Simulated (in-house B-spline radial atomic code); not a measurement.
# At⁶²⁺: excited configurations

How much energy does it take to promote electrons of At⁶²⁺ to other shells? Each configuration is solved by itself and compared with the reference.

Program: in-house B-spline radial atomic code version 1. Level of theory: Dirac-Hartree-Fock, average of configuration, Fermi nucleus, basis-set limit. These are calculated values, not measurements, unless marked.

### Step 1. What is computed

```
element       : astatine (Z = 85)
charge        : +62
electrons     : 23
configuration : [Ar] 3d5
Hamiltonian   : Dirac-Coulomb
nucleus       : Fermi, rms radius 5.539 fm
```

Outer shells as boxes (Hund's rule):

[Ar] 3d5
```
[Ar] core
3d [↑ ][↑ ][↑ ][↑ ][↑ ]
```

The boxes draw the filling by Hund's rule, which heavy ions in jj coupling don't follow; these runs average over all states of the configuration.

The run's settings:

```ini
Z = 85
electrons = 23.0
configuration = [Ar] 3d5
hamiltonian = dirac
method = hf
spin_polarised = False
nucleus = fermi
rms_radius = 5.539118752509976
mass_number = 210
atomic_mass = 209.987147423
speed_of_light = 137.035999084
```

The reference is known from an earlier run: -19080.578643 hartree in all. Up to eight levels, counted from the top:

```
orbital  occupation  energy (eV)  <r> (bohr)
  2s1/2           2     -21928.3     0.06320
  2p1/2           2     -21253.3     0.05171
  2p3/2           4     -18621.0     0.06079
  3s1/2           2     -8243.99      0.1586
  3p1/2           2     -7957.42      0.1490
  3p3/2           4     -7297.89      0.1634
  3d3/2           2     -6914.72      0.1403
  3d5/2           3     -6772.31      0.1446
```

### Step 2. Configuration [Ar] 3d4 7s1

The settings differ from step 1 so:

```diff
@@ -2,3 +2,3 @@
 electrons = 23.0
-configuration = [Ar] 3d5
+configuration = [Ar] 3d4 7s1
 hamiltonian = dirac
```

The program writes no log. Results of the run, from its result record (rounded, main fields):

```text
{
  "status": "converged",
  "scf [iteration, energy, orbital gradient]": [
    [1, -18807.652876, 12.9],
    [2, -18875.2393613, 0.585],
    [3, -18875.5222142, 0.271],
    [4, -18875.5830837, 0.126],
    [5, -18875.5996774, 0.00943],
    [6, -18875.5997655, 2.69e-05],
    [7, -18875.5997655, 3.77e-07]
  ],
  "energy [hartree]": {"total": -18875.5997655, "kinetic": 22834.3769255, "nuclear": -43837.8205426, "coulomb": 2357.61488917, "exact_exchange": -229.771037605},
  "breit [hartree]": {"gaunt": 27.72607, "retardation": -2.741599, "frequency_dependence": -0.6540067},
  "qed [hartree]": {"self_energy": 24.09589, "uehling": -5.379225, "wichmann_kroll": 0.2597477},
  "recoil [hartree]": 0.03274781,
  "total_with_corrections [hartree]": -18832.2601485,
  "orbitals [hartree, bohr; first row names the columns]": [
    ["name", "occ", "eps", "<r>"],
    ["1s1/2", 2.0, -3710.9722, 0.015286],
    ["2s1/2", 2.0, -811.90969, 0.063163],
    ["2p1/2", 2.0, -787.18386, 0.051673],
    ["2p3/2", 4.0, -690.35435, 0.060738],
    ["3s1/2", 2.0, -307.24529, 0.15794],
    ["3p1/2", 2.0, -296.81585, 0.14838],
    ["3p3/2", 4.0, -272.34087, 0.16264],
    ["3d3/2", 1.6, -258.89051, 0.13942],
    ["3d5/2", 2.4, -253.58488, 0.14373],
    ["7s1/2", 1.0, -45.892753, 1.0293]
  ],
  "sum_r [bohr^k]": {"-1": 515.8153, "1": 3.36374, "2": 1.542051},
  "energy_minus_base [hartree]": 204.978878,
  "energy_minus_base_with_corrections [hartree]": 204.809641
}
```

It took 0.38 s on 1 thread, shared host.

energy_minus_base is the energy less that of the reference run.

### Step 3. Configuration [Ne] 3s2 3p5 3d5 6s1

The settings differ from step 2 so:

```diff
@@ -2,3 +2,3 @@
 electrons = 23.0
-configuration = [Ar] 3d4 7s1
+configuration = [Ne] 3s2 3p5 3d5 6s1
 hamiltonian = dirac
```

From the record:

```text
{
  "status": "converged",
  "scf [iteration, energy, orbital gradient]": [
    [1, -18797.3035911, 15.6],
    [2, -18867.7381348, 0.774],
    [3, -18868.0855562, 0.357],
    [4, -18868.1593864, 0.164],
    [5, -18868.179153, 0.0144],
    [6, -18868.1792774, 4.23e-05],
    [7, -18868.1792774, 4e-07]
  ],
  "energy [hartree]": {"total": -18868.1792774, "kinetic": 22800.3738203, "nuclear": -43812.6313481, "coulomb": 2370.1219289, "exact_exchange": -226.043678514},
  "breit [hartree]": {"gaunt": 27.47647, "retardation": -2.711142, "frequency_dependence": -0.6353283},
  "qed [hartree]": {"self_energy": 24.0603, "uehling": -5.378286, "wichmann_kroll": 0.2596402},
  "recoil [hartree]": 0.032688,
  "total_with_corrections [hartree]": -18825.0749328,
  "orbitals [hartree, bohr; first row names the columns]": [
    ["name", "occ", "eps", "<r>"],
    ["1s1/2", 2.0, -3710.9491, 0.015284],
    ["2s1/2", 2.0, -811.02337, 0.063155],
    ["2p1/2", 2.0, -786.35769, 0.051707],
    ["2p3/2", 4.0, -689.45658, 0.060793],
    ["3s1/2", 2.0, -306.23245, 0.15806],
    ["3p1/2", 1.6667, -296.19114, 0.14842],
    ["3p3/2", 3.3333, -271.78216, 0.16267],
    ["3d3/2", 2.0, -257.92044, 0.13957],
    ["3d5/2", 3.0, -252.64056, 0.14389],
    ["6s1/2", 1.0, -63.794568, 0.7406]
  ],
  "sum_r [bohr^k]": {"-1": 515.519, "1": 3.060623, "2": 0.9674514},
  "energy_minus_base [hartree]": 212.399366,
  "energy_minus_base_with_corrections [hartree]": 211.994856
}
```

It took 0.4 s on 1 thread, shared host.

### Step 4. Configuration [Ne] 3s2 3p5 3d5 5f1

The settings differ from step 3 so:

```diff
@@ -2,3 +2,3 @@
 electrons = 23.0
-configuration = [Ne] 3s2 3p5 3d5 6s1
+configuration = [Ne] 3s2 3p5 3d5 5f1
 hamiltonian = dirac
```

From the record:

```text
{
  "status": "converged",
  "scf [iteration, energy, orbital gradient]": [
    [1, -18815.032679, 15.6],
    [2, -18885.5254824, 0.774],
    [3, -18885.8700355, 0.357],
    [4, -18885.9433017, 0.165],
    [5, -18885.9629349, 0.0143],
    [6, -18885.9630575, 4.28e-05],
    [7, -18885.9630575, 4.03e-07]
  ],
  "energy [hartree]": {"total": -18885.9630575, "kinetic": 22810.1588944, "nuclear": -43857.5994296, "coulomb": 2387.6368416, "exact_exchange": -226.159363884},
  "breit [hartree]": {"gaunt": 27.44954, "retardation": -2.708909, "frequency_dependence": -0.6356832},
  "qed [hartree]": {"self_energy": 24.02335, "uehling": -5.370258, "wichmann_kroll": 0.2592702},
  "recoil [hartree]": 0.03270902,
  "total_with_corrections [hartree]": -18842.9130402,
  "orbitals [hartree, bohr; first row names the columns]": [
    ["name", "occ", "eps", "<r>"],
    ["1s1/2", 2.0, -3710.256, 0.015284],
    ["2s1/2", 2.0, -810.20324, 0.063154],
    ["2p1/2", 2.0, -785.57184, 0.051704],
    ["2p3/2", 4.0, -688.65452, 0.06079],
    ["3s1/2", 2.0, -305.4207, 0.15811],
    ["3p1/2", 1.6667, -295.38981, 0.14846],
    ["3p3/2", 3.3333, -270.99469, 0.16272],
    ["3d3/2", 2.0, -257.11721, 0.13961],
    ["3d5/2", 3.0, -251.83942, 0.14394],
    ["5f5/2", 0.42857, -81.787379, 0.48039],
    ["5f7/2", 0.57143, -81.423057, 0.48333]
  ],
  "sum_r [bohr^k]": {"-1": 516.0479, "1": 2.802602, "2": 0.6187514},
  "energy_minus_base [hartree]": 194.615586,
  "energy_minus_base_with_corrections [hartree]": 194.156749
}
```

Run time: 0.58 s. Hardware: 1 thread, shared host.

### Step 5. [Ne] 3s2 3p5 3d5 6f1

The settings differ from step 4 so:

```diff
@@ -2,3 +2,3 @@
 electrons = 23.0
-configuration = [Ne] 3s2 3p5 3d5 5f1
+configuration = [Ne] 3s2 3p5 3d5 6f1
 hamiltonian = dirac
```

From the record:

```text
{
  "status": "converged",
  "scf [iteration, energy, orbital gradient]": [
    [1, -18789.8038386, 15.6],
    [2, -18860.4144677, 0.774],
    [3, -18860.7558386, 0.357],
    [4, -18860.8285026, 0.165],
    [5, -18860.8480031, 0.0143],
    [6, -18860.8481233, 4.45e-05],
    [7, -18860.8481233, 4.58e-07]
  ],
  "energy [hartree]": {"total": -18860.8481233, "kinetic": 22784.9015648, "nuclear": -43790.2612026, "coulomb": 2370.47834831, "exact_exchange": -225.966833815},
  "breit [hartree]": {"gaunt": 27.44362, "retardation": -2.707337, "frequency_dependence": -0.6357867},
  "qed [hartree]": {"self_energy": 24.02391, "uehling": -5.370353, "wichmann_kroll": 0.2592747},
  "recoil [hartree]": 0.03266426,
  "total_with_corrections [hartree]": -18817.8021273,
  "orbitals [hartree, bohr; first row names the columns]": [
    ["name", "occ", "eps", "<r>"],
    ["1s1/2", 2.0, -3711.0511, 0.015284],
    ["2s1/2", 2.0, -811.00249, 0.063154],
    ["2p1/2", 2.0, -786.37069, 0.051704],
    ["2p3/2", 4.0, -689.45342, 0.060789],
    ["3s1/2", 2.0, -306.16653, 0.15808],
    ["3p1/2", 1.6667, -296.1419, 0.14842],
    ["3p3/2", 3.3333, -271.73352, 0.16268],
    ["3d3/2", 2.0, -257.87442, 0.13957],
    ["3d5/2", 3.0, -252.5936, 0.14389],
    ["6f5/2", 0.42857, -56.585503, 0.73799],
    ["6f7/2", 0.57143, -56.371881, 0.74141]
  ],
  "sum_r [bohr^k]": {"-1": 515.2557, "1": 3.059989, "2": 0.975793},
  "energy_minus_base [hartree]": 219.73052,
  "energy_minus_base_with_corrections [hartree]": 219.267662
}
```

Run time: 0.53 s. Hardware: 1 thread, shared host.

### Step 6. [Ne] 3s2 3p5 3d5 7p1

The settings differ from step 5 so:

```diff
@@ -2,3 +2,3 @@
 electrons = 23.0
-configuration = [Ne] 3s2 3p5 3d5 6f1
+configuration = [Ne] 3s2 3p5 3d5 7p1
 hamiltonian = dirac
```

From the record:

```text
{
  "status": "converged",
  "scf [iteration, energy, orbital gradient]": [
    [1, -18777.5734668, 15.6],
    [2, -18848.1111749, 0.777],
    [3, -18848.4531634, 0.358],
    [4, -18848.5259504, 0.165],
    [5, -18848.5454764, 0.0144],
    [6, -18848.5455973, 4.4e-05],
    [7, -18848.5455973, 4.32e-07]
  ],
  "energy [hartree]": {"total": -18848.5455973, "kinetic": 22774.6912551, "nuclear": -43757.0865245, "coulomb": 2359.76036819, "exact_exchange": -225.910696051},
  "breit [hartree]": {"gaunt": 27.46819, "retardation": -2.711098, "frequency_dependence": -0.6370795},
  "qed [hartree]": {"self_energy": 24.02727, "uehling": -5.370594, "wichmann_kroll": 0.25929},
  "recoil [hartree]": 0.03261224,
  "total_with_corrections [hartree]": -18805.4770037,
  "orbitals [hartree, bohr; first row names the columns]": [
    ["name", "occ", "eps", "<r>"],
    ["1s1/2", 2.0, -3711.4652, 0.015284],
    ["2s1/2", 2.0, -811.4923, 0.063156],
    ["2p1/2", 2.0, -786.84883, 0.051706],
    ["2p3/2", 4.0, -689.94224, 0.060791],
    ["3s1/2", 2.0, -306.66057, 0.15806],
    ["3p1/2", 1.6667, -296.63967, 0.14841],
    ["3p3/2", 3.3333, -272.22502, 0.16265],
    ["3d3/2", 2.0, -258.37222, 0.13955],
    ["3d5/2", 3.0, -253.09062, 0.14387],
    ["7p1/2", 0.33333, -45.146621, 1.0307],
    ["7p3/2", 0.66667, -43.667744, 1.0662]
  ],
  "sum_r [bohr^k]": {"-1": 514.8654, "1": 3.37424, "2": 1.598612},
  "energy_minus_base [hartree]": 232.033046,
  "energy_minus_base_with_corrections [hartree]": 231.592785
}
```

Run time: 0.43 s. Hardware: 1 thread, shared host.

### Step 7. The excitation energies

| net move | configuration | energy above the reference (eV) | with Breit, QED, recoil (eV) | largest <r> (bohr) |
| --- | --- | --- | --- | --- |
| 3p → 5f | [Ne] 3s2 3p5 3d5 5f1 | 5295.76 | 5283.27 | 0.483 |
| 3d → 7s | [Ar] 3d4 7s1 | 5577.76 | 5573.15 | 1.03 |
| 3p → 6s | [Ne] 3s2 3p5 3d5 6s1 | 5779.68 | 5768.67 | 0.741 |
| 3p → 6f | [Ne] 3s2 3p5 3d5 6f1 | 5979.17 | 5966.58 | 0.741 |
| 3p → 7p | [Ne] 3s2 3p5 3d5 7p1 | 6313.94 | 6301.96 | 1.07 |

Quantum defects of the promoted electron, δ = n − ζ/√(−2ε) with ζ = 63 and ε its orbital energy in hartree:

| promotion | δ |
| --- | --- |
| 3p → 5f | 0.068 |
| 3d → 7s | 0.424 |
| 3p → 6s | 0.423 |
| 3p → 6f | 0.072 |
| 3p → 7p | 0.296 |

**Reading.** At the bottom stands 3p → 5f (5295.76 eV), at the top 3p → 7p (6313.94 eV). Of those tabulated, the defect is largest for 7s (0.42) and least for 5f (0.07); at this charge much of the defect is relativistic. Two partly filled shells share a symmetry and can mix in the average, which may lower the energy, for: 3p → 7p. These are averages over configurations, without correlation, not spectroscopic levels.
